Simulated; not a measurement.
# Ga₂PH (triplet): from a generated start to a stationary point

Aim: relax a generated start of Ga₂PH (triplet) and see which bonds hold.

Method: UKS PBE0/def2-TZVP; program: unnamed code, Gaussian basis.

### Step 1. Where the work starts

4 atoms, charge 0, spin multiplicity 3.

Atoms are counted from 1 here; the program's logs count them from 0.

Bond lengths: Ga1–P2 2.488 Å, Ga1–H4 1.956 Å, P2–Ga3 2.385 Å. Angles: P2–Ga1–H4 114.4°, Ga1–P2–Ga3 139.5°.

The start was built by rule and, where that kept it together, relaxed with GFN2-xTB. Sticks and bond lists go by distance. No spin-orbit coupling is included. 

### Step 2. The run

in.yaml reads:

```yaml
crystal:
  periodic: [false, false, false]
  atoms:
    - {symbol: Ga, position_ang: [-2.269965, -0.270503, -0.002179]}
    - {symbol: P, position_ang: [0.183945, -0.679637, -0.004150]}
    - {symbol: Ga, position_ang: [2.228346, 0.549018, 0.003887]}
    - {symbol: H, position_ang: [-2.773685, 1.619193, 0.009360]}
basis:
  gaussian: {orbitals: def2-TZVP}
magnetization: {spin_polarized: true, initial_magnetization: 2}
hamiltonian: {xc: pbe0}
relax: {f_tol: 0.004, max_steps: 80}
```

Launch:

```bash
$ dft run in.yaml --threads 1 --pin off --events-out ev --progress --plain --max-ram 2176MiB
```

Log:

```text
Functional definition: PBE0
  name "PBE0"
  cite "Adamo & Barone, J. Chem. Phys. 110, 6158 (1999) doi:10.1063/1.478522"
  cite "Perdew, Burke & Ernzerhof, Phys. Rev. Lett. 77, 3865 (1996) doi:10.1103/PhysRevLett.77.3865"
  parent pbe
  parameter a = 0.25
  parameter kappa = 0.804
  parameter beta = 0.06672455060314922
  exchange = (1 - a)*pbe_x(kappa = kappa, mu = beta*pi^2/3) + a*exact_x
  correlation = pbe_c(beta = beta)
971 factors; integrals over basis functions are off by at most 2.1e-4 eV
mean field evaluation 1: about -114038.3906 eV, gradient 2.4e1 eV
mean field evaluation 2: about -114024.1006 eV, gradient 5.0e1 eV
mean field evaluation 4: about -114041.6173 eV, gradient 4.7e0 eV
mean field evaluation 8: about -114041.7870 eV, gradient 3.0e-1 eV
mean field evaluation 16: about -114041.7901 eV, gradient 2.7e-3 eV
mean field evaluation 32: about -114041.6828 eV, gradient 2.6e0 eV
mean field -114041.79005093 eV, -4190.9584840699 hartree, gradient 8.2e-6 eV, S^2 2.020084; 3 other end points of the search recorded, 0 dependent functions left out
the calculation of the forces begins
reference -114041.79007864 eV, -4190.9584850884 hartree; 40, 38 occupied and 99, 101 virtual orbitals, 971 factors
relax step   1: F+E_penalty+E_count = -114041.79005093 eV  Δ(F+E_penalty+E_count) = +0.000e0 eV  max|allowed force component| = 1.705e0 eV/Å  Δτ_max = 0.0000 Å  (94 SCF iters, accepted)
these checks for a lower state are left out or cut short: starts, cluster_reference, orbital_swaps, neighbouring_geometries, increment
971 factors; integrals over basis functions are off by at most 5.1e-4 eV
mean field -114042.27900523 eV, -4190.9764528093 hartree, gradient 6.4e-6 eV, S^2 2.015167; 0 other end points of the search recorded, 0 dependent functions left out
the calculation of the forces begins
reference -114042.27903324 eV, -4190.9764538386 hartree; 40, 38 occupied and 99, 101 virtual orbitals, 971 factors
relax step   2: F+E_penalty+E_count = -114042.27900523 eV  Δ(F+E_penalty+E_count) = -4.890e-1 eV  max|allowed force component| = 6.927e-1 eV/Å  Δτ_max = 0.1964 Å  (79 SCF iters, accepted)
these checks for a lower state are left out or cut short: starts, cluster_reference, orbital_swaps, neighbouring_geometries, increment
971 factors; integrals over basis functions are off by at most 5.0e-4 eV
mean field evaluation 64: about -114042.3398 eV, gradient 2.2e-5 eV
mean field -114042.33983162 eV, -4190.9786881379 hartree, gradient 6.4e-6 eV, S^2 2.015613; 0 other end points of the search recorded, 0 dependent functions left out
the calculation of the forces begins
reference -114042.33985920 eV, -4190.9786891511 hartree; 40, 38 occupied and 99, 101 virtual orbitals, 971 factors
relax step   3: F+E_penalty+E_count = -114042.33983162 eV  Δ(F+E_penalty+E_count) = -6.083e-2 eV  max|allowed force component| = 2.241e-1 eV/Å  Δτ_max = 0.1403 Å  (61 SCF iters, accepted)
these checks for a lower state are left out or cut short: starts, cluster_reference, orbital_swaps, neighbouring_geometries, increment
971 factors; integrals over basis functions are off by at most 4.9e-4 eV
mean field -114042.40233254 eV, -4190.9809850043 hartree, gradient 2.9e-6 eV, S^2 2.014987; 0 other end points of the search recorded, 0 dependent functions left out
the calculation of the forces begins
reference -114042.40235974 eV, -4190.9809860037 hartree; 40, 38 occupied and 99, 101 virtual orbitals, 971 factors
relax step   4: F+E_penalty+E_count = -114042.40233254 eV  Δ(F+E_penalty+E_count) = -6.250e-2 eV  max|allowed force component| = 4.801e-1 eV/Å  Δτ_max = 0.1954 Å  (66 SCF iters, accepted)
these checks for a lower state are left out or cut short: starts, cluster_reference, orbital_swaps, neighbouring_geometries, increment
971 factors; integrals over basis functions are off by at most 5.0e-4 eV
mean field -114042.49366158 eV, -4190.9843412845 hartree, gradient 6.1e-6 eV, S^2 2.014656; 0 other end points of the search recorded, 0 dependent functions left out
the calculation of the forces begins
reference -114042.49368851 eV, -4190.9843422740 hartree; 40, 38 occupied and 99, 101 virtual orbitals, 971 factors
relax step   5: F+E_penalty+E_count = -114042.49366158 eV  Δ(F+E_penalty+E_count) = -9.133e-2 eV  max|allowed force component| = 5.253e-1 eV/Å  Δτ_max = 0.1957 Å  (64 SCF iters, accepted)
these checks for a lower state are left out or cut short: starts, cluster_reference, orbital_swaps, neighbouring_geometries, increment
971 factors; integrals over basis functions are off by at most 5.0e-4 eV
mean field evaluation 96: about -114042.4739 eV, gradient 6.6e0 eV
mean field -114042.61690095 eV, -4190.9888702479 hartree, gradient 7.8e-6 eV, S^2 2.014342; 0 other end points of the search recorded, 0 dependent functions left out
the calculation of the forces begins
reference -114042.61692785 eV, -4190.9888712362 hartree; 40, 38 occupied and 99, 101 virtual orbitals, 971 factors
relax step   6: F+E_penalty+E_count = -114042.61690095 eV  Δ(F+E_penalty+E_count) = -1.232e-1 eV  max|allowed force component| = 6.012e-1 eV/Å  Δτ_max = 0.1947 Å  (68 SCF iters, accepted)
these checks for a lower state are left out or cut short: starts, cluster_reference, orbital_swaps, neighbouring_geometries, increment
971 factors; integrals over basis functions are off by at most 5.1e-4 eV
mean field -114042.75090053 eV, -4190.9937946417 hartree, gradient 1.8e-5 eV, S^2 2.014238; 0 other end points of the search recorded, 0 dependent functions left out
the calculation of the forces begins
reference -114042.75092719 eV, -4190.9937956213 hartree; 40, 38 occupied and 99, 101 virtual orbitals, 971 factors
relax step   7: F+E_penalty+E_count = -114042.75090053 eV  Δ(F+E_penalty+E_count) = -1.340e-1 eV  max|allowed force component| = 5.325e-1 eV/Å  Δτ_max = 0.1941 Å  (46 SCF iters, accepted)
these checks for a lower state are left out or cut short: starts, cluster_reference, orbital_swaps, neighbouring_geometries, increment
973 factors; integrals over basis functions are off by at most 5.2e-4 eV
mean field evaluation 128: about -114042.8503 eV, gradient 4.2e-5 eV
mean field -114042.85026879 eV, -4190.9974463578 hartree, gradient 4.2e-5 eV, S^2 2.014080; 0 other end points of the search recorded, 0 dependent functions left out
the calculation of the forces begins
reference -114042.85029497 eV, -4190.9974473197 hartree; 40, 38 occupied and 99, 101 virtual orbitals, 973 factors
relax step   8: F+E_penalty+E_count = -114042.85026879 eV  Δ(F+E_penalty+E_count) = -9.937e-2 eV  max|allowed force component| = 1.674e-1 eV/Å  Δτ_max = 0.1950 Å  (43 SCF iters, accepted)
these checks for a lower state are left out or cut short: starts, cluster_reference, orbital_swaps, neighbouring_geometries, increment
973 factors; integrals over basis functions are off by at most 5.3e-4 eV
mean field -114042.87064949 eV, -4190.9981953345 hartree, gradient 1.7e-5 eV, S^2 2.013834; 0 other end points of the search recorded, 0 dependent functions left out
the calculation of the forces begins
reference -114042.87067539 eV, -4190.9981962866 hartree; 40, 38 occupied and 99, 101 virtual orbitals, 973 factors
relax step   9: F+E_penalty+E_count = -114042.87064949 eV  Δ(F+E_penalty+E_count) = -2.038e-2 eV  max|allowed force component| = 2.703e-1 eV/Å  Δτ_max = 0.1837 Å  (43 SCF iters, accepted)
these checks for a lower state are left out or cut short: starts, cluster_reference, orbital_swaps, neighbouring_geometries, increment
973 factors; integrals over basis functions are off by at most 5.3e-4 eV
mean field -114042.88448961 eV, -4190.9987039497 hartree, gradient 2.7e-5 eV, S^2 2.013315; 0 other end points of the search recorded, 0 dependent functions left out
the calculation of the forces begins
reference -114042.88451537 eV, -4190.9987048965 hartree; 40, 38 occupied and 99, 101 virtual orbitals, 973 factors
relax step  10: F+E_penalty+E_count = -114042.88448961 eV  Δ(F+E_penalty+E_count) = -1.384e-2 eV  max|allowed force component| = 1.701e-1 eV/Å  Δτ_max = 0.0779 Å  (42 SCF iters, accepted)
these checks for a lower state are left out or cut short: starts, cluster_reference, orbital_swaps, neighbouring_geometries, increment
973 factors; integrals over basis functions are off by at most 4.9e-4 eV
mean field -114042.88730792 eV, -4190.9988075205 hartree, gradient 2.2e-5 eV, S^2 2.013078; 0 other end points of the search recorded, 0 dependent functions left out
the calculation of the forces begins
reference -114042.88733356 eV, -4190.9988084629 hartree; 40, 38 occupied and 99, 101 virtual orbitals, 973 factors
relax step  11: F+E_penalty+E_count = -114042.88730792 eV  Δ(F+E_penalty+E_count) = -2.818e-3 eV  max|allowed force component| = 6.743e-2 eV/Å  Δτ_max = 0.0419 Å  (45 SCF iters, accepted)
these checks for a lower state are left out or cut short: starts, cluster_reference, orbital_swaps, neighbouring_geometries, increment
973 factors; integrals over basis functions are off by at most 4.8e-4 eV
mean field evaluation 160: about -114042.8884 eV, gradient 2.2e-5 eV
mean field -114042.88841468 eV, -4190.9988481935 hartree, gradient 2.2e-5 eV, S^2 2.012982; 0 other end points of the search recorded, 0 dependent functions left out
the calculation of the forces begins
reference -114042.88844025 eV, -4190.9988491330 hartree; 40, 38 occupied and 99, 101 virtual orbitals, 973 factors
relax step  12: F+E_penalty+E_count = -114042.88841468 eV  Δ(F+E_penalty+E_count) = -1.107e-3 eV  max|allowed force component| = 2.070e-2 eV/Å  Δτ_max = 0.0292 Å  (44 SCF iters, accepted)
these checks for a lower state are left out or cut short: starts, cluster_reference, orbital_swaps, neighbouring_geometries, increment
973 factors; integrals over basis functions are off by at most 4.8e-4 eV
mean field -114042.88888380 eV, -4190.9988654333 hartree, gradient 2.3e-5 eV, S^2 2.012854; 0 other end points of the search recorded, 0 dependent functions left out
the calculation of the forces begins
reference -114042.88890927 eV, -4190.9988663693 hartree; 40, 38 occupied and 99, 101 virtual orbitals, 973 factors
relax step  13: F+E_penalty+E_count = -114042.88888380 eV  Δ(F+E_penalty+E_count) = -4.691e-4 eV  max|allowed force component| = 1.074e-2 eV/Å  Δτ_max = 0.0363 Å  (45 SCF iters, accepted)
these checks for a lower state are left out or cut short: starts, cluster_reference, orbital_swaps, neighbouring_geometries, increment
973 factors; integrals over basis functions are off by at most 4.6e-4 eV
mean field -114042.88912419 eV, -4190.9988742672 hartree, gradient 2.3e-5 eV, S^2 2.012741; 0 other end points of the search recorded, 0 dependent functions left out
the calculation of the forces begins
reference -114042.88914958 eV, -4190.9988752003 hartree; 40, 38 occupied and 99, 101 virtual orbitals, 973 factors
relax step  14: F+E_penalty+E_count = -114042.88912419 eV  Δ(F+E_penalty+E_count) = -2.404e-4 eV  max|allowed force component| = 1.146e-2 eV/Å  Δτ_max = 0.0313 Å  (45 SCF iters, accepted)
these checks for a lower state are left out or cut short: starts, cluster_reference, orbital_swaps, neighbouring_geometries, increment
973 factors; integrals over basis functions are off by at most 6.7e-4 eV
mean field -114042.89349442 eV, -4190.9990348704 hartree, gradient 1.9e-5 eV, S^2 2.012285; 0 other end points of the search recorded, 0 dependent functions left out
the calculation of the forces begins
reference -114042.89351967 eV, -4190.9990357983 hartree; 40, 38 occupied and 99, 101 virtual orbitals, 973 factors
relax step  15: F+E_penalty+E_count = -114042.89349442 eV  Δ(F+E_penalty+E_count) = -4.370e-3 eV  max|allowed force component| = 5.188e-2 eV/Å  Δτ_max = 0.1341 Å  (42 SCF iters, accepted)
these checks for a lower state are left out or cut short: starts, cluster_reference, orbital_swaps, neighbouring_geometries, increment
975 factors; integrals over basis functions are off by at most 8.5e-4 eV
mean field evaluation 192: about -114042.9181 eV, gradient 2.8e-5 eV
mean field -114042.91812732 eV, -4190.9999401127 hartree, gradient 2.8e-5 eV, S^2 2.011801; 0 other end points of the search recorded, 0 dependent functions left out
the calculation of the forces begins
reference -114042.91815239 eV, -4190.9999410340 hartree; 40, 38 occupied and 99, 101 virtual orbitals, 975 factors
relax step  16: F+E_penalty+E_count = -114042.91812732 eV  Δ(F+E_penalty+E_count) = -2.463e-2 eV  max|allowed force component| = 1.381e-1 eV/Å  Δτ_max = 0.1475 Å  (42 SCF iters, accepted)
these checks for a lower state are left out or cut short: starts, cluster_reference, orbital_swaps, neighbouring_geometries, increment
977 factors; integrals over basis functions are off by at most 9.6e-4 eV
mean field -114042.96080957 eV, -4191.0015086564 hartree, gradient 8.8e-6 eV, S^2 2.011307; 0 other end points of the search recorded, 0 dependent functions left out
the calculation of the forces begins
reference -114042.96083424 eV, -4191.0015095631 hartree; 40, 38 occupied and 99, 101 virtual orbitals, 977 factors
relax step  17: F+E_penalty+E_count = -114042.96080957 eV  Δ(F+E_penalty+E_count) = -4.268e-2 eV  max|allowed force component| = 3.736e-2 eV/Å  Δτ_max = 0.1799 Å  (49 SCF iters, accepted)
these checks for a lower state are left out or cut short: starts, cluster_reference, orbital_swaps, neighbouring_geometries, increment
977 factors; integrals over basis functions are off by at most 9.8e-4 eV
mean field -114042.96074605 eV, -4191.0015063220 hartree, gradient 2.2e-5 eV, S^2 2.011272; 0 other end points of the search recorded, 0 dependent functions left out
the calculation of the forces begins
reference -114042.96077071 eV, -4191.0015072283 hartree; 40, 38 occupied and 99, 101 virtual orbitals, 977 factors
relax step  18: F+E_penalty+E_count = -114042.96074605 eV  Δ(F+E_penalty+E_count) = +6.352e-5 eV  max|allowed force component| = 4.806e-2 eV/Å  Δτ_max = 0.0107 Å  (37 SCF iters, rejected (line search))
these checks for a lower state are left out or cut short: starts, cluster_reference, orbital_swaps, neighbouring_geometries, increment
977 factors; integrals over basis functions are off by at most 9.7e-4 eV
mean field -114042.96097342 eV, -4191.0015146777 hartree, gradient 1.5e-5 eV, S^2 2.011282; 0 other end points of the search recorded, 0 dependent functions left out
the calculation of the forces begins
reference -114042.96099809 eV, -4191.0015155846 hartree; 40, 38 occupied and 99, 101 virtual orbitals, 977 factors
relax step  19: F+E_penalty+E_count = -114042.96097342 eV  Δ(F+E_penalty+E_count) = -1.638e-4 eV  max|allowed force component| = 1.005e-2 eV/Å  Δτ_max = 0.0052 Å  (38 SCF iters, accepted)
these checks for a lower state are left out or cut short: starts, cluster_reference, orbital_swaps, neighbouring_geometries, increment
977 factors; integrals over basis functions are off by at most 9.8e-4 eV
mean field evaluation 224: about -114042.9610 eV, gradient 1.4e-5 eV
mean field -114042.96099655 eV, -4191.0015155279 hartree, gradient 1.4e-5 eV, S^2 2.011284; 0 other end points of the search recorded, 0 dependent functions left out
the calculation of the forces begins
reference -114042.96102122 eV, -4191.0015164346 hartree; 40, 38 occupied and 99, 101 virtual orbitals, 977 factors
relax step  20: F+E_penalty+E_count = -114042.96099655 eV  Δ(F+E_penalty+E_count) = -2.313e-5 eV  max|allowed force component| = 8.799e-4 eV/Å  Δτ_max = 0.0025 Å  (37 SCF iters, accepted)
977 factors; integrals over basis functions are off by at most 9.8e-4 eV
mean field -114042.96099655 eV, -4191.0015155279 hartree, gradient 1.4e-5 eV, S^2 2.011284; 2 other end points of the search recorded, 0 dependent functions left out
the calculation of the forces begins
reference -114042.96102122 eV, -4191.0015164346 hartree; 40, 38 occupied and 99, 101 virtual orbitals, 977 factors
Total energy: -114042.96102122 eV, -4191.0015164346 hartree
Atom 0 at    -1.882154    -0.188298    -0.001585 Å, force     0.000880     0.000173     0.000001 eV/Å
Atom 1 at     0.166423    -1.209919    -0.007424 Å, force    -0.000365     0.000501     0.000003 eV/Å
Atom 2 at     0.420852     1.065056     0.006662 Å, force    -0.000848    -0.000438    -0.000003 eV/Å
Atom 3 at    -1.336480     1.551232     0.009265 Å, force     0.000334    -0.000236    -0.000001 eV/Å
Dipole moment:    -0.199474     0.366602     0.002216 e Å
```

Run time: 2.7 min. Hardware: 1 thread of Intel Xeon 6975P-C, shared host; peak memory 0.52 GiB.

Step by step:

| step | energy from step 1 (eV) | largest force component (eV/Å) |
| --- | --- | --- |
| 1 | 0.0000 | 1.7052 |
| 2 | -0.4890 | 0.6927 |
| 3 | -0.5498 | 0.2241 |
| 4 | -0.6123 | 0.4801 |
| 5 | -0.7036 | 0.5253 |
| 6 | -0.8268 | 0.6012 |
| 7 | -0.9609 | 0.5325 |
| 8 | -1.0602 | 0.1674 |
| 9 | -1.0806 | 0.2703 |
| 10 | -1.0944 | 0.1701 |
| 11 | -1.0973 | 0.0674 |
| 12 | -1.0984 | 0.0207 |
| 13 | -1.0988 | 0.0107 |
| 14 | -1.0991 | 0.0115 |
| 15 | -1.1034 | 0.0519 |
| 16 | -1.1281 | 0.1381 |
| 17 | -1.1708 | 0.0374 |
| 18 | -1.1707 | 0.0481 |
| 19 | -1.1709 | 0.0100 |
| 20 | -1.1709 | 0.0009 |

Distances of close pairs at the start and the end, largest changes first:

| bond | before (Å) | after (Å) | change (Å) |
| --- | --- | --- | --- |
| Ga3–H4 | 5.115 | 1.823 | -3.292 |
| Ga1–Ga3 | 4.572 | 2.622 | -1.950 |
| Ga1–P2 | 2.488 | 2.289 | -0.199 |
| Ga1–H4 | 1.956 | 1.823 | -0.133 |
| P2–Ga3 | 2.385 | 2.289 | -0.096 |

Mulliken charges at the end point, from the report:

| atom | value (e) |
| --- | --- |
| Ga1 | 0.16 |
| P2 | -0.25 |
| Ga3 | 0.16 |
| H4 | -0.07 |

At the end: Bond lengths: Ga1–P2 2.289 Å, Ga1–Ga3 2.622 Å, Ga1–H4 1.823 Å, P2–Ga3 2.289 Å, Ga3–H4 1.823 Å. Angles: P2–Ga1–Ga3 55.1°, P2–Ga1–H4 99.1°, Ga3–Ga1–H4 44.0°, Ga1–P2–Ga3 69.9°, Ga1–Ga3–P2 55.1°, Ga1–Ga3–H4 44.0°, P2–Ga3–H4 99.1°, Ga1–H4–Ga3 92.0°.

### Step 3. What came out

```
                  quantity            value
                     steps               20
             energy gained         1.171 eV
shift from the start (rms)          1.229 Å
              total energy  -114042.9610 eV
             dipole moment           2.00 D
                      ⟨S²⟩            2.011
```

In words: By distance, Ga1–Ga3, Ga3–H4 formed. Ga3–H4 went from 5.115 to 1.823 Å. No vibrations were run, so this is a stationary point, not a proven minimum, and this spin need not be the ground state's.
